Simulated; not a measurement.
# The cluster Ca5O5− (doublet): reading failed and doubtful runs

2 inputs were typed for the cluster Ca5O5− (doublet). Each is run as it stands; the log then has to tell whether the result can be used.

The runs use an electronic-structure code, Gaussian basis; the settings change from run to run.

4 further runs of the same task are left out: 2 that didn't finish, 2 set aside as unsound or not needed. Runs told in other sessions of the task aren't counted.

## 1. The geometry

The geometry comes from an earlier relaxation with PBE-D4/def2-SVP; it is a stationary point, not always the lowest conformer.

10 atoms, charge -1, spin multiplicity 2.

Atoms are counted from 1 here; the program's logs count them from 0.

Bond lengths: Ca1–O8 2.052 Å, Ca1–O10 2.126 Å, Ca2–O7 2.150 Å, Ca2–O9 2.150 Å, Ca2–O10 2.249 Å, Ca3–O6 2.073 Å, Ca3–O7 2.017 Å, Ca4–O8 2.072 Å, Ca4–O9 2.017 Å, Ca5–O6 2.052 Å, Ca5–O10 2.127 Å. Angles: O8–Ca1–O10 120.2°, O7–Ca2–O9 136.9°, O7–Ca2–O10 111.5°, O9–Ca2–O10 111.6°, O6–Ca3–O7 117.1°, O8–Ca4–O9 117.0°, O6–Ca5–O10 120.2°, Ca3–O6–Ca5 123.0°, Ca2–O7–Ca3 128.1°, Ca1–O8–Ca4 123.0°, Ca2–O9–Ca4 128.1°, Ca1–O10–Ca2 120.0°, Ca1–O10–Ca5 119.9°, Ca2–O10–Ca5 120.1°.

## 2. Input 1

Contents of in.yaml:

```yaml
crystal:
  periodic: [false, false, false]
  atoms:
    - {symbol: Ca, position_ang: [-1.922430, 0.230226, 1.990849]}
    - {symbol: Ca, position_ang: [1.103705, -0.528759, -0.162241]}
    - {symbol: Ca, position_ang: [1.064877, 0.977743, -3.592761]}
    - {symbol: Ca, position_ang: [0.721664, -1.865771, 3.316856]}
    - {symbol: Ca, position_ang: [-1.780356, 1.580656, -1.430349]}
    - {symbol: O, position_ang: [-0.796742, 1.807660, -3.217007]}
    - {symbol: O, position_ang: [1.900612, -0.109291, -2.114176]}
    - {symbol: O, position_ang: [-1.101893, -0.897452, 3.496199]}
    - {symbol: O, position_ang: [1.709109, -1.645180, 1.572418]}
    - {symbol: O, position_ang: [-0.898546, 0.450169, 0.140202]}
basis:
  gaussian: {orbitals: def2-SVPD, fitting: {mean_field: cc-pVTZ-jkfit}}
total_charge: -1
magnetization: {spin_polarized: true, initial_magnetization: 1}
hamiltonian: {xc: {name: wB97X-V}, pseudopotentials: {relativity: none}}
accuracy: high
output: {forces: true}
```

Run with:

```sh
$ dft run in.yaml --threads 4 --pin off --events-out ev --progress --plain --max-ram 6963MiB
```

The log of the run:

```text
Functional definition: wB97X-V
  name "wB97X-V"
  cite "Mardirossian & Head-Gordon, Phys. Chem. Chem. Phys. 16, 9904 (2014) doi:10.1039/C3CP54374A"
  cite "Becke, J. Chem. Phys. 107, 8554 (1997) doi:10.1063/1.475007"
  cite "Vydrov & Van Voorhis, J. Chem. Phys. 133, 244103 (2010) doi:10.1063/1.3521275"
  parameter omega = 0.3/bohr
  parameter cx = 0.167
  parameter cx1 = 0.603
  parameter cx2 = 1.194
  parameter css0 = 0.556
  parameter css1 = -0.257
  parameter cos0 = 1.219
  parameter cos1 = -1.850
  parameter b = 6.0
  parameter c = 0.01
  exchange = spin_sum(e_x_unif_sr(omega)*poly(b97_u_x, 1 - cx, cx1, cx2)) + cx*exact_x_sr(omega) + exact_x_lr(omega)
  correlation = spin_sum(e_c_pw_same_spin*poly(b97_u_same, css0, css1))
      + integral(e_c_pw_opposite_spin*poly(b97_u_opposite, cos0, cos1)) + vv10(b, c)
Error: <dir> the basis set cc-pVTZ-JKFIT has no functions for Ca
```

Wall time 0.1 s (4 threads of Arm Neoverse V2, shared host).

Diagnosis: Refused before any calculation. The fitting set named has no entry for an element of this molecule. Cure: leave the fitting key out, or name a set that covers all elements and suits the basis.

## 3. Input 2

Contents of in.yaml:

```yaml
crystal:
  periodic: [false, false, false]
  atoms:
    - {symbol: Ca, position_ang: [-1.968082, 0.196283, 1.807607]}
    - {symbol: Ca, position_ang: [1.145586, -0.377869, -0.179888]}
    - {symbol: Ca, position_ang: [0.895514, 0.906117, -3.658428]}
    - {symbol: Ca, position_ang: [0.682015, -1.685793, 3.209283]}
    - {symbol: Ca, position_ang: [-1.581744, 1.670115, -1.501649]}
    - {symbol: O, position_ang: [-0.901653, 1.808671, -3.184563]}
    - {symbol: O, position_ang: [1.903382, -0.251234, -2.298877]}
    - {symbol: O, position_ang: [-1.189698, -0.680674, 3.492713]}
    - {symbol: O, position_ang: [1.612088, -1.746664, 1.343741]}
    - {symbol: O, position_ang: [-0.940181, 0.261339, 0.241947]}
basis:
  gaussian: {orbitals: 6-31G}
total_charge: -1
magnetization: {spin_polarized: true, initial_magnetization: 1}
hamiltonian: {xc: {name: revPBE}, dispersion: d3bj}
scf: {omitted_lower_state_checks: [starts]}
relax: {f_tol: 0.0001, max_steps: 2}
output: {forces: true}
```

Launched as before.

The log of the run:

```text
Functional definition: revPBE
  name "revPBE"
  cite "Zhang & Yang, Phys. Rev. Lett. 80, 890 (1998) doi:10.1103/PhysRevLett.80.890"
  cite "Perdew, Burke & Ernzerhof, Phys. Rev. Lett. 77, 3865 (1996) doi:10.1103/PhysRevLett.77.3865"
  parameter kappa = 1.245
  parameter beta = 0.06672455060314922
  exchange = pbe_x(kappa = kappa, mu = beta*pi^2/3)
  correlation = pbe_c(beta = beta)
these checks for a lower state are left out or cut short: starts
2170 factors; their error is unknown
mean field evaluation 1: about -102375.9529 eV, gradient 9.5e1 eV
mean field evaluation 2: about -101246.6725 eV, gradient 2.8e2 eV
mean field evaluation 4: about -102384.4190 eV, gradient 7.2e1 eV
mean field evaluation 8: about -102414.1468 eV, gradient 3.2e0 eV
mean field evaluation 16: about -102414.0458 eV, gradient 8.1e-2 eV
mean field evaluation 32: about -102414.0458 eV, gradient 2.9e-5 eV
mean field -102414.04584667 eV, -3763.6467661317 hartree, gradient 2.9e-5 eV, S^2 0.750453; 0 other end points of the search recorded, 0 dependent functions left out
the calculation of the forces begins
reference -102414.04590322 eV, -3763.6467682097 hartree; 71, 70 occupied and 119, 120 virtual orbitals, 2170 factors
relax step   1: F+E_penalty+E_count = -102414.78839799 eV  Δ(F+E_penalty+E_count) = +0.000e0 eV  max|allowed force component| = 4.750e0 eV/Å  Δτ_max = 0.0000 Å  (47 SCF iters, accepted)
these checks for a lower state are left out or cut short: starts, cluster_reference, orbital_swaps, neighbouring_geometries, increment
2170 factors; their error is unknown
mean field -102415.05878156 eV, -3763.6839908021 hartree, gradient 2.6e-5 eV, S^2 0.750544; 0 other end points of the search recorded, 0 dependent functions left out
the calculation of the forces begins
reference -102415.05883806 eV, -3763.6839928785 hartree; 71, 70 occupied and 119, 120 virtual orbitals, 2170 factors
relax step   2: F+E_penalty+E_count = -102415.79521077 eV  Δ(F+E_penalty+E_count) = -1.007e0 eV  max|allowed force component| = 1.523e0 eV/Å  Δτ_max = 0.1947 Å  (43 SCF iters, accepted)
Error: geometry relaxation did not converge after 2 steps: max|allowed force component| = 1.52e0 eV/Å (threshold 1.0e-4). Raise `relax.max_steps` over both its present limit and 2, loosen `relax.f_tol`, or start from a geometry closer to equilibrium. Where this run's directory can be resumed (`checkpoint.write`), a resume goes on for up to `relax.max_steps` more
```

Wall time 24 s (4 threads of Arm Neoverse V2, shared host).

**Diagnosis.** The run did not converge. The relaxation is allowed too few steps for its threshold. The start was also shaken off the relaxed geometry, so there is far to go. Cure: raise relax.max_steps.

## 4. How the tries ended

| input | level | ended | cause | time |
| --- | --- | --- | --- | --- |
| 1 | wB97X-V/def2-SVPD | refused | the fitting set named has no entry for an element of this molecule | 0.1 s |
| 2 | revPBE/6-31G | not converged | the relaxation is allowed too few steps for its threshold | 24 s |

1 refused, 1 not converged. A refusal costs next to no computing time.
